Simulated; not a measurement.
**TlMoCl: a trial structure relaxed**

Where does this trial cell of TlMoCl go when cell and atoms are let free?

Program: an electronic-structure code. Level of theory: DFT PBE, scalar-relativistic, plane waves, PAW. These are calculated values, not measurements.

**1. The structure to begin with**

The structure is hexagonal, space group P-6m2 (No. 187). Conventional cell: a = 4.599 Å, b = 4.599 Å, c = 4.553 Å, α = 90.00°, β = 90.00°, γ = 120.00°. Tl (site symmetry -6m2) has 3 Mo at 2.66 Å and 6 Cl at 3.50 Å in its first shell of neighbours. Mo (site symmetry -6m2) is surrounded by 3 Tl at 2.66 Å and 6 Cl at 3.50 Å. Cl (site symmetry -6m2) is surrounded by 6 Tl at 3.50 Å and 6 Mo at 3.50 Å.

Coordinates:

```cif
data_structure
_symmetry_space_group_name_H-M 'P 1'
_symmetry_Int_Tables_number 1
_cell_length_a 4.5987
_cell_length_b 4.5987
_cell_length_c 4.5528
_cell_angle_alpha 90.000
_cell_angle_beta 90.000
_cell_angle_gamma 120.000
_cell_volume 83.38
loop_
_atom_site_label
_atom_site_type_symbol
_atom_site_fract_x
_atom_site_fract_y
_atom_site_fract_z
_atom_site_occupancy
Tl1 Tl 0.66667 0.33333 0.50000 1
Mo1 Mo 0.33333 0.66667 0.50000 1
Cl1 Cl 0.00000 0.00000 0.00000 1
```

The cell is invented: species swapped into a database cell of HoZnSi (P-6m2, No. 187), with Cl on the Ho sites, Tl on the Zn sites and Mo on the Si sites. Its size is a rough estimate.

**2. The guess as it stands, on a coarse mesh**

Input file input.yaml:

```yaml
crystal:
  lattice:
    - [4.59870315, 0.0, 0.0]
    - [-2.29935158, 3.98259375, 0.0]
    - [0.0, 0.0, 4.55278955]
  atoms:
    - { symbol: Tl, position: [0.66666667, 0.33333333, 0.5] }
    - { symbol: Mo, position: [0.33333333, 0.66666667, 0.5], spin: 1.0 }
    - { symbol: Cl, position: [0.0, 0.0, 0.0] }
basis:
  ecutwfc: 420
kpoints:
  mp_grid: { grid: [6, 6, 4] }
hamiltonian:
  xc: pbe
scf:
  occupations: { method: gaussian, width: 0.1 }
  lower_state_search: "off"
output:
  forces: true
  stress: true
  eigenvalues: true
  populations: true
magnetization:
  spin_polarized: true
```

Command:

```bash
$ dft run input.yaml --threads 1 --pin off --max-ram 2560MiB --backend cpu --events-out ev --progress --plain --runs-dir out
```

Standard output, cut to the lines that bear on the results:

```text
Warning: RAYON_NUM_THREADS=1 ignored (pool sized by the plan → 1); use --threads N
[...]
Pseudopotentials: kind: paw
Pseudopotential: Tl, paw, valence charge 13, recommended cutoff 420 eV (normal), Tl.paw
Pseudopotential: Mo, paw, valence charge 14, recommended cutoff 420 eV (normal), Mo.paw
Pseudopotential: Cl, paw, valence charge 7, recommended cutoff 420 eV (normal), Cl.paw
Functional definition: PBE
[...]
Crystal: 3 atoms, lattice volume = 83.383 Å³
Basis set: ecut = 420 eV, 1653 PW (Γ), exchange–correlation on 64×64×64 points (8 copies of the dense FFT grid, shifted against one another)
Bands: 22, of which v1, the nominal top of the filled ones, is band 17 counted from 1 (16 counted from 0)
Symmetry: 12 space group operations
Space group: P-6m2 (ITA 187), of the structure as read, at distance tolerance 4.4e-5 Å
Magnetic group: BNS 187.209 (UNI 1439), of the structure as read, at distance tolerance 4.4e-5 Å
k-points: 21 of 144 (time reversal used)
[...]
Starting moments: Σ|m| = 1 μB on 1 of 3 sites
[...]
SCF iter   1: F=—  HF=-17477.609931 eV  |F-HF|=—  |Δ(HF+E_count)|=         —  Δρ=3.76e-2 (↑3.76e-2 ↓3.53e-2)  dr2=8.93e0  dr2_m=8.88e-2  M=0.962 μB ∫|m|=1.029 μB  β_m=0.30  ethr=3.10e-3  ⟨swp⟩=6.0  Hψ=3947  notcnv=0
[...]
spin=Collinear: Kerker preconditioning applied to the charge; magnetization (m = ρ↑ − ρ↓) channel mixes plain (no charge-response kernel on spin).
[...]
spin-set hold released at iteration 5 (site moments contracting): the magnetisation degrees of freedom join the quasi-Newton model from the next iteration; the mixer history was flushed
[...]
SCF iter  13: F=-17475.922200 eV  HF=-17475.922200 eV  |F-HF|=1.60e-9  |Δ(HF+E_count)|=   2.00e-7  Δρ=3.88e-6 (↑3.88e-6 ↓3.33e-6)  dr2=2.14e-8  dr2_m=6.89e-9  M=3.628 μB ∫|m|=3.653 μB  ethr=2.94e-10  ⟨swp⟩=7.4  Hψ=3939  notcnv=0
[...]
SCF converged after 13 iterations
Magnetization: 3.6284 μB (18.8142 up, 15.1858 down)
Absolute magnetization: 3.6533 μB (∫|ρ↑−ρ↓|, with the PAW one-centre terms)
Spin contamination: 0.0475 ħ² per cell (⟨S²⟩ above its minimum at these occupations)
Per-site moments (μB) at R_I (Å): [(0.04691796373621916, 1.0952132815749838), (2.521897569946549, 1.0952132815749838), (0.1129347522701056, 1.442649387282425)]
Free energy (F): -17475.922200 eV
[...]
E sigma→0 (E₀):  -17475.915024 eV
Entropy (-TS):   -0.014351 eV (-4.784 meV/atom)
Fermi energy:    7.904220 eV
[...]
--- Forces (eV/Å), atoms counted from 1 ---
  atom   1  Tl    -0.00000000    -0.00000000     0.00000000
  atom   2  Mo     0.00000000     0.00000000     0.00000000
  atom   3  Cl     0.00000000     0.00000000     0.00000000
[...]
--- Stress (GPa, compression-positive) ---
        7.586929      -0.000000       0.000000
       -0.000000       7.586929       0.000000
        0.000000       0.000000      -1.226687
  P = ⅓ Tr σ = 4.6491 GPa (46.491 kbar)
--- Band table (eV; the first three rows and the last of 42) ---
[... band rows left out ...]
[...]
--- Löwdin populations: 3 sites ---
  site symbol       q [e]    m [muB]
     0     Tl     13.0111     0.0402
     1     Mo     13.5691     3.4585
     2     Cl      7.3336     0.1079
  spilling = 0.002536 (of n_electrons = 34.000000)
```

Run time: 8.7 s. Hardware: 1 thread of AMD EPYC 7B13 (Zen 3), shared host; peak memory 0.44 GiB.

Per atom:

```csv
atom,moment in the atom's sphere (μB),Löwdin electrons
Tl1,0.05,13.01
Mo2,2.52,13.57
Cl3,0.11,7.33
```

Read-out: pressure 4.6 GPa, largest force 0.00 eV/Å, gap on this mesh none (metal). A cheap, loose relaxation comes first.

**3. Coarse relaxation**

Changes to input.yaml since step 2:

```diff
@@ -25 +25,6 @@
   spin_polarized: true
+relax:
+  adjacent_minimum: "off"
+  f_tol: 0.04
+  max_steps: 70
+  cell: { stress_tol: 0.4 }
```

Command:

```bash
$ dft run input.yaml --threads 1 --pin off --max-ram 2560MiB --backend cpu --events-out ev --progress --plain --runs-dir out
```

Standard output:

```text
Warning: RAYON_NUM_THREADS=1 ignored (pool sized by the plan → 1); use --threads N
Engine: dft, x86_64-unknown-linux-gnu
Pseudopotentials: kind: paw
Pseudopotential: Tl, paw, valence charge 13, recommended cutoff 420 eV (normal), Tl.paw
Pseudopotential: Mo, paw, valence charge 14, recommended cutoff 420 eV (normal), Mo.paw
Pseudopotential: Cl, paw, valence charge 7, recommended cutoff 420 eV (normal), Cl.paw
Functional definition: PBE
  parameter kappa = 0.804
  parameter beta = 0.06672455060314922
  exchange = pbe_x(kappa = kappa, mu = beta*pi^2/3)
  correlation = pbe_c(beta = beta)
Crystal: 3 atoms, lattice volume = 83.383 Å³
Basis set: ecut = 420 eV, 1653 PW (Γ), exchange–correlation on 64×64×64 points (8 copies of the dense FFT grid, shifted against one another)
Bands: 22, of which v1, the nominal top of the filled ones, is band 17 counted from 1 (16 counted from 0)
Symmetry: 12 space group operations
Space group: P-6m2 (ITA 187), of the structure as read, at distance tolerance 4.4e-5 Å
Magnetic group: BNS 187.209 (UNI 1439), of the structure as read, at distance tolerance 4.4e-5 Å
k-points: 21 of 144 (time reversal used)
Non-local potential: Tl, projectors of the file, l = 0: 2, l = 1: 2, l = 2: 2, l = 3: 1
Non-local potential: Mo, projectors of the file, l = 0: 3, l = 1: 2, l = 2: 2, l = 3: 1
Non-local potential: Cl, projectors of the file, l = 0: 2, l = 1: 2, l = 2: 2
PAW form: soft (Blöchl's): semilocal exchange-correlation on the pseudo side does not see the compensation charge
PAW one-centre angular grid: Tl, 590 points (default); XC on 64 Gauss nodes
PAW one-centre angular grid: Mo, 590 points (default); XC on 64 Gauss nodes
PAW one-centre angular grid: Cl, 110 points (default); XC on 64 Gauss nodes
Initial density: superposition of atomic densities (chi_scale 0.1, normalization cell, long waves kept (reshape's long-wave potential 0.02 eV rms))
Starting moments: Σ|m| = 1 μB on 1 of 3 sites
Initial wavefunctions: pseudopotential atomic-orbital guess
Functional: x = pbe(κ = 0.804, μ = 0.2195149727645171), c = pbe(β = 0.06672455060314922)
SCF iter   1: F=—  HF=-17477.609932 eV  |F-HF|=—  |Δ(HF+E_count)|=         —  Δρ=3.76e-2 (↑3.76e-2 ↓3.53e-2)  dr2=8.93e0  dr2_m=8.88e-2  M=0.962 μB ∫|m|=1.029 μB  β_m=0.30  ethr=3.10e-3  ⟨swp⟩=6.0  Hψ=3945  notcnv=0
preconditioner: auto → Kerker (q_TF=auto, 2.349 Å⁻¹)  [metal: Δε(μ)=0.008 eV  Ē_g=9.749 eV  σ=0.100 eV  W_gap=0.05  n_scr=20 (ndim 8)  ℏωp=20.7 eV  f_vac=0.000  D(μ)=5.96/eV (n_scr^D=70)]
spin=Collinear: Kerker preconditioning applied to the charge; magnetization (m = ρ↑ − ρ↓) channel mixes plain (no charge-response kernel on spin).
SCF iter   2: F=—  HF=-17476.317077 eV  |F-HF|=—  |Δ(HF+E_count)|=    1.29e0  Δρ=2.47e-2 (↑2.13e-2 ↓2.47e-2)  dr2=3.83e0  dr2_m=5.02e-2  M=1.259 μB ∫|m|=1.292 μB  β_m=1.00  ethr=3.10e-3  ⟨swp⟩=2.2  Hψ=1726  notcnv=0  defer=12
SCF iter   3: F=—  HF=-17475.575090 eV  |F-HF|=—  |Δ(HF+E_count)|=   7.42e-1  Δρ=2.63e-2 (↑2.63e-2 ↓1.72e-2)  dr2=4.03e-1  dr2_m=3.17e-1  M=2.475 μB ∫|m|=2.481 μB  β_m=1.00  ethr=3.10e-3  ⟨swp⟩=3.2  Hψ=1959  notcnv=0  defer=13
SCF iter   4: F=—  HF=-17475.790877 eV  |F-HF|=—  |Δ(HF+E_count)|=   2.16e-1  Δρ=9.81e-3 (↑9.81e-3 ↓9.21e-3)  dr2=1.32e-1  dr2_m=5.64e-2  M=2.983 μB ∫|m|=3.006 μB  β_m=1.00  ethr=1.19e-3  ⟨swp⟩=2.3  Hψ=1975  notcnv=0  defer=20
SCF iter   5: F=—  HF=-17475.838978 eV  |F-HF|=—  |Δ(HF+E_count)|=   4.81e-2  Δρ=4.88e-3 (↑4.67e-3 ↓4.88e-3)  dr2=3.71e-2  dr2_m=1.04e-2  M=3.206 μB ∫|m|=3.236 μB  β_m=0.30  ethr=3.88e-4  ⟨swp⟩=2.5  Hψ=1555  notcnv=0  defer=20
Mixer restart at iter 5: flushing history
spin-set hold released at iteration 5 (site moments contracting): the magnetisation degrees of freedom join the quasi-Newton model from the next iteration; the mixer history was flushed
SCF iter   6: F=—  HF=-17475.867209 eV  |F-HF|=—  |Δ(HF+E_count)|=   2.82e-2  Δρ=4.84e-3 (↑4.84e-3 ↓4.22e-3)  dr2=2.17e-2  dr2_m=1.13e-2  M=3.273 μB ∫|m|=3.303 μB  β_m=0.65  ethr=1.09e-4  ⟨swp⟩=1.1  Hψ=1023  notcnv=0  defer=19
SCF iter   7: F=—  HF=-17475.913484 eV  |F-HF|=—  |Δ(HF+E_count)|=   4.63e-2  Δρ=3.13e-3 (↑3.13e-3 ↓3.10e-3)  dr2=8.64e-3  dr2_m=5.49e-3  M=3.509 μB ∫|m|=3.533 μB  β_m=0.82  ethr=6.39e-5  ⟨swp⟩=2.2  Hψ=1524  notcnv=0  defer=19
SCF iter   8: F=—  HF=-17475.921373 eV  |F-HF|=—  |Δ(HF+E_count)|=   7.89e-3  Δρ=9.04e-4 (↑9.04e-4 ↓7.52e-4)  dr2=2.21e-3  dr2_m=2.47e-4  M=3.634 μB ∫|m|=3.658 μB  β_m=0.91  ethr=2.54e-5  ⟨swp⟩=2.0  Hψ=1807  notcnv=0  defer=19
SCF iter   9: F=—  HF=-17475.922055 eV  |F-HF|=—  |Δ(HF+E_count)|=   6.82e-4  Δρ=1.95e-4 (↑1.68e-4 ↓1.95e-4)  dr2=2.07e-4  dr2_m=4.72e-6  M=3.634 μB ∫|m|=3.659 μB  β_m=0.96  ethr=6.51e-6  ⟨swp⟩=2.0  Hψ=1347  notcnv=0  defer=19
SCF iter  10: F=—  HF=-17475.922177 eV  |F-HF|=—  |Δ(HF+E_count)|=   1.22e-4  Δρ=9.01e-5 (↑9.01e-5 ↓8.35e-5)  dr2=2.62e-5  dr2_m=2.39e-6  M=3.631 μB ∫|m|=3.656 μB  β_m=0.98  ethr=6.08e-7  ⟨swp⟩=2.0  Hψ=1208  notcnv=0  defer=19
SCF iter  11: F=—  HF=-17475.922196 eV  |F-HF|=—  |Δ(HF+E_count)|=   1.92e-5  Δρ=2.79e-5 (↑2.79e-5 ↓2.45e-5)  dr2=5.49e-6  dr2_m=6.32e-8  M=3.628 μB ∫|m|=3.653 μB  β_m=0.99  ethr=7.71e-8  ⟨swp⟩=2.1  Hψ=1464  notcnv=0  defer=25
SCF iter  12: F=—  HF=-17475.922199 eV  |F-HF|=—  |Δ(HF+E_count)|=   3.48e-6  Δρ=8.31e-6 (↑7.63e-6 ↓8.31e-6)  dr2=3.41e-7  dr2_m=1.90e-8  M=3.628 μB ∫|m|=3.653 μB  β_m=0.99  ethr=1.61e-8  ⟨swp⟩=2.2  Hψ=1323  notcnv=0  defer=25
iter 13 did not close the SCF: its close was put off until two iterations running show no level that it waits for move by more than its bar (scf_convergence_deferred on its scf_iter line)
SCF iter  13: F=-17475.922200 eV  HF=-17475.922200 eV  |F-HF|=1.60e-9  |Δ(HF+E_count)|=   2.00e-7  Δρ=3.89e-6 (↑3.89e-6 ↓3.34e-6)  dr2=2.14e-8  dr2_m=6.91e-9  M=3.628 μB ∫|m|=3.653 μB  β_m=1.00  ethr=2.94e-10  ⟨swp⟩=7.4  Hψ=3939  notcnv=0
iter 14 did not close the SCF: its close was put off until two iterations running show no level that it waits for move by more than its bar (scf_convergence_deferred on its scf_iter line)
SCF iter  14: F=-17475.922200 eV  HF=-17475.922200 eV  |F-HF|=1.93e-9  |Δ(HF+E_count)|=   4.51e-9  Δρ=7.55e-7 (↑7.50e-7 ↓7.55e-7)  dr2=3.87e-9  dr2_m=2.02e-11  M=3.628 μB ∫|m|=3.653 μB  β_m=1.00  ethr=6.31e-11  ⟨swp⟩=2.0  Hψ=2817  notcnv=0
SCF iter  15: F=-17475.922200 eV  HF=-17475.922200 eV  |F-HF|=3.02e-10  |Δ(HF+E_count)|=   2.80e-9  Δρ=3.79e-7 (↑3.79e-7 ↓3.02e-7)  dr2=6.32e-10  dr2_m=2.57e-11  M=3.628 μB ∫|m|=3.653 μB  ethr=1.14e-11  ⟨swp⟩=1.1  Hψ=2446  notcnv=0
SCF 1 converged in 15 iterations: F = -17475.922200 eV  dr2 = 6.32e-10
relax step   1: F+E_penalty+E_count = -17475.92219958 eV  Δ(F+E_penalty+E_count) = +0.000e0 eV  max|allowed force component| = 7.710e-17 eV/Å  Δτ_max = 0.0000 Å  P = +4.649 GPa  Ω = 83.383 Å³  (15 SCF iters, dr2 threshold 1.00e-7 eV, accepted)
[... from here on, the SCF cycles and remarks between the steps are left out ...]
relax step   2: F+E_penalty+E_count = -17476.14519299 eV  Δ(F+E_penalty+E_count) = -2.230e-1 eV  max|allowed force component| = 8.635e-17 eV/Å  Δτ_max = 0.0000 Å  P = -0.038 GPa  Ω = 89.251 Å³  energy of the carried Pulay correction = -1.127e-3 eV  (8 SCF iters, dr2 threshold 3.00e-7 eV, accepted)
relax step   3: F+E_penalty+E_count = -17476.18345451 eV  Δ(F+E_penalty+E_count) = -3.826e-2 eV  max|allowed force component| = 1.527e-16 eV/Å  Δτ_max = 0.0000 Å  P = -0.557 GPa  Ω = 88.290 Å³  energy of the carried Pulay correction = -1.010e-3 eV  (8 SCF iters, dr2 threshold 3.00e-7 eV, accepted)
relax step   4: F+E_penalty+E_count = -17476.23233017 eV  Δ(F+E_penalty+E_count) = -4.888e-2 eV  max|allowed force component| = 6.322e-17 eV/Å  Δτ_max = 0.0000 Å  P = -0.854 GPa  Ω = 85.241 Å³  energy of the carried Pulay correction = -5.349e-4 eV  (7 SCF iters, dr2 threshold 3.00e-7 eV, accepted)
relax step   5: F+E_penalty+E_count = -17476.29097024 eV  Δ(F+E_penalty+E_count) = -5.864e-2 eV  max|allowed force component| = 1.500e-16 eV/Å  Δτ_max = 0.0000 Å  P = -1.129 GPa  Ω = 81.780 Å³  energy of the carried Pulay correction = +4.233e-5 eV  (7 SCF iters, dr2 threshold 3.00e-7 eV, accepted)
relax step   6: F+E_penalty+E_count = -17476.35435245 eV  Δ(F+E_penalty+E_count) = -6.338e-2 eV  max|allowed force component| = 7.787e-17 eV/Å  Δτ_max = 0.0000 Å  P = -0.530 GPa  Ω = 77.544 Å³  energy of the carried Pulay correction = +8.055e-4 eV  (11 SCF iters, dr2 threshold 3.00e-7 eV, accepted)
relax step   7: F+E_penalty+E_count = -17476.43333952 eV  Δ(F+E_penalty+E_count) = -7.899e-2 eV  max|allowed force component| = 1.257e-16 eV/Å  Δτ_max = 0.0000 Å  P = -0.475 GPa  Ω = 73.671 Å³  energy of the carried Pulay correction = +1.536e-3 eV  (10 SCF iters, dr2 threshold 3.00e-7 eV, accepted)
relax step   8: F+E_penalty+E_count = -17476.44906313 eV  Δ(F+E_penalty+E_count) = -1.572e-2 eV  max|allowed force component| = 7.093e-17 eV/Å  Δτ_max = 0.0000 Å  P = +0.670 GPa  Ω = 69.763 Å³  energy of the carried Pulay correction = +2.317e-3 eV  (12 SCF iters, dr2 threshold 3.00e-7 eV, accepted)
relax step   9: F+E_penalty+E_count = -17476.45761174 eV  Δ(F+E_penalty+E_count) = -8.549e-3 eV  max|allowed force component| = 4.009e-17 eV/Å  Δτ_max = 0.0000 Å  P = +0.253 GPa  Ω = 71.468 Å³  energy of the carried Pulay correction = +1.965e-3 eV  (9 SCF iters, dr2 threshold 3.00e-7 eV, accepted)
relax step  10: F+E_penalty+E_count = -17476.45860980 eV  Δ(F+E_penalty+E_count) = -9.981e-4 eV  max|allowed force component| = 5.243e-17 eV/Å  Δτ_max = 0.0000 Å  P = +0.271 GPa  Ω = 71.468 Å³  stress off target by 3.63e-1 GPa  SCF on the basis re-selected at this cell (its energy is not comparable with the rows above)  (5 SCF iters)
basis re-selected at this cell: Δ(F+E_penalty+E_count) = -9.981e-4 eV, ΔP = +0.017 GPa vs the last step (what re-selecting the basis moved, of the pressure what is left beyond the Pulay correction that the steps carried, after the strain that the cell walked since its last selection, with what the two solves' SCF thresholds leave and, on support functions, any second-order correction that the steps lacked; it is no measure of the basis error at this ecutwfc). The dense FFT grid was sized anew with the basis: this SCF ran on 36×36×24 points, the steps before it on 32×32×32, so part of this shift can come from that change (see relax.cell in the input reference). This SCF's stress stands 3.63e-1 GPa from its target on what of the cell is left free (relax.cell.stress_tol is 4.00e-1 GPa) and its largest allowed force component is 5.24e-17 eV/Å (relax.f_tol is 4.00e-2 eV/Å): within both
SCF converged after 5 iterations
Magnetization: 3.5046 μB (18.7523 up, 15.2477 down)
Absolute magnetization: 3.6150 μB (∫|ρ↑−ρ↓|, with the PAW one-centre terms)
Spin contamination: 0.0816 ħ² per cell (⟨S²⟩ above its minimum at these occupations)
Per-site moments (μB) at R_I (Å): [(0.032968401684567196, 1.1998698331319249), (2.6949116340711803, 1.1998698331319249), (0.09982000254309807, 1.3411140219933002)]
Free energy (F): -17476.458610 eV
Harris-Foulkes:  -17476.458610 eV  (|F-HF|=9.09e-11)
Internal energy: -17476.443762 eV  (E = F + TS)
E sigma→0 (E₀):  -17476.451186 eV
Entropy (-TS):   -0.014847 eV (-4.949 meV/atom)
Fermi energy:    10.165143 eV
--- Per-component energies (eV) ---
  E_band       = -172.717136
  E_kinetic    = 934.452167
  E_local      = -2291.210754  (includes V_loc(G=0)·N_el)
  E_nonlocal   = 494.055332
  E_hartree    = 797.638946
  E_xc         = -518.045011
  E_vxc        = -488.772311  (∫ρ·V_xc dr)
  E_paw        = -14026.918964  (= ΣΔE_a)
  E_vpaw       = -416.519175  (= ΣTr[D̂ρ^β])
  E_aug_tail   = 0.000179  (compensation charges beyond the density's cutoff)
  E_ewald      = -2866.415658
  E_smearing   = -0.014847  (= −TS)
  E_closure    = -0.000000  (closes the sum)
  Σ components = -17476.458610   (vs F -17476.458610, Δ=0.00e0)
--- Forces (eV/Å), atoms counted from 1 ---
  atom   1  Tl     0.00000000     0.00000000     0.00000000
  atom   2  Mo    -0.00000000    -0.00000000     0.00000000
  atom   3  Cl    -0.00000000    -0.00000000     0.00000000
  max |Σ_I F_I| component: 1.20e-16 eV/Å
--- Stress (GPa, compression-positive) ---
        0.363257      -0.000000       0.000000
       -0.000000       0.363257       0.000000
        0.000000       0.000000       0.085118
  P = ⅓ Tr σ = 0.2705 GPa (2.705 kbar)
--- Band table (eV; the first three rows and the last of 42) ---
  k-point 0 ↑: bands = ["-51.3711", "-25.6240", "-25.6240", "-25.3843", "-5.6665", "-1.7365", "-1.3939", "-1.3939", "-1.1297", "-1.1297", "2.7698", "5.4347", "5.4347", "7.6220", "7.9534", "8.8380", "8.8380", "9.9498", "9.9498", "12.3383", "12.3383", "12.9974"]
  k-point 1 ↑: bands = ["-51.3648", "-25.6158", "-25.6158", "-25.4701", "-5.3937", "-1.4061", "-1.3634", "-1.3634", "-1.2970", "-1.2970", "3.2002", "5.8497", "5.8497", "6.8044", "8.3620", "8.3620", "8.9067", "9.5512", "9.5512", "13.4649", "13.5043", "13.5043"]
  k-point 2 ↑: bands = ["-51.3586", "-25.6076", "-25.6076", "-25.5546", "-5.0848", "-1.4547", "-1.4547", "-1.3323", "-1.3323", "-1.1202", "3.4994", "6.2765", "6.2765", "7.1991", "8.3206", "8.3206", "8.8237", "8.8237", "9.0276", "11.6133", "14.9184", "15.1079"]
  k-point 20 ↓: bands = ["-49.5529", "-23.6369", "-23.6355", "-23.4647", "-4.9918", "-1.4662", "-1.3860", "-1.3455", "-1.3150", "-1.0270", "5.1076", "5.5165", "5.6359", "6.4991", "9.7745", "10.4612", "10.6779", "11.3395", "11.6889", "12.0999", "14.2930", "14.4377"]
--- Relaxed structure (9 steps of the walk, 9 accepted, 1 SCFs on fresh bases) ---
  F+E_penalty+E_count = -17476.45860980 eV   max|allowed force component| = 5.243e-17 eV/Å   (the final SCF, on the basis selected at the relaxed cell)
  cell:  # Å, volume = 71.4684 Å³
    - [5.03814669928166, 3.162604026774816e-9, 0.0]
    - [-2.5190733523797255, 4.3631630279893345, 0.0]
    - [0.0, 0.0, 3.251185507862546]
  atoms:
    - { symbol: Tl, position: [0.6666666666666666, 0.3333333333333333, 0.5] }
    - { symbol: Mo, position: [0.3333333333333333, 0.6666666666666666, 0.5] }
    - { symbol: Cl, position: [-5.272525213571828e-34, -4.728404698019442e-34, 0.0] }
--- Löwdin populations: 3 sites ---
  site symbol       q [e]    m [muB]
     0     Tl     13.0653     0.0056
     1     Mo     13.5737     3.3840
     2     Cl      7.2543     0.0953
  spilling = 0.003137 (of n_electrons = 34.000000)
```

It took 68 s on 1 thread of AMD EPYC 7B13 (Zen 3), shared host; peak memory 0.46 GiB.

The steps of the relaxation:

```
step  E - E(step 1) (eV/cell)  largest force component (eV/Å)  pressure (GPa)  volume (Å³)
   1                   0.0000                          0.0000            4.65        83.38
   2                  -0.2230                          0.0000           -0.04        89.25
   3                  -0.2613                          0.0000           -0.56        88.29
   4                  -0.3101                          0.0000           -0.85        85.24
   5                  -0.3688                          0.0000           -1.13        81.78
   6                  -0.4322                          0.0000           -0.53        77.54
   7                  -0.5111                          0.0000           -0.48        73.67
   8                  -0.5269                          0.0000            0.67        69.76
   9                  -0.5354                          0.0000            0.25        71.47
  10                  -0.5364                          0.0000            0.27        71.47
```

Step 1 is the start. Step 10 repeats the geometry before it on a plane-wave basis chosen anew for that cell, so its energy need not be comparable with the rows above.

|  | before | after | change |
| --- | --- | --- | --- |
| a (Å) | 4.599 | 5.038 | +9.6 % |
| b (Å) | 4.599 | 5.038 | +9.6 % |
| c (Å) | 4.553 | 3.251 | -28.6 % |
| volume (Å³/atom) | 27.79 | 23.82 | -14.3 % |
| shortest distance (Å) | 2.655 | 2.909 | +9.6 % |
| space group (0.01 Å) | P-6m2 | P-6m2 | same |

Forces and stress were held to the start's 12 operations: a distortion of lower symmetry was not tested.

By site:

```csv
atom,moment in the atom's sphere (μB),Löwdin electrons
Tl1,0.03,13.07
Mo2,2.69,13.57
Cl3,0.10,7.25
```

(Continued in part 2 of 2.)
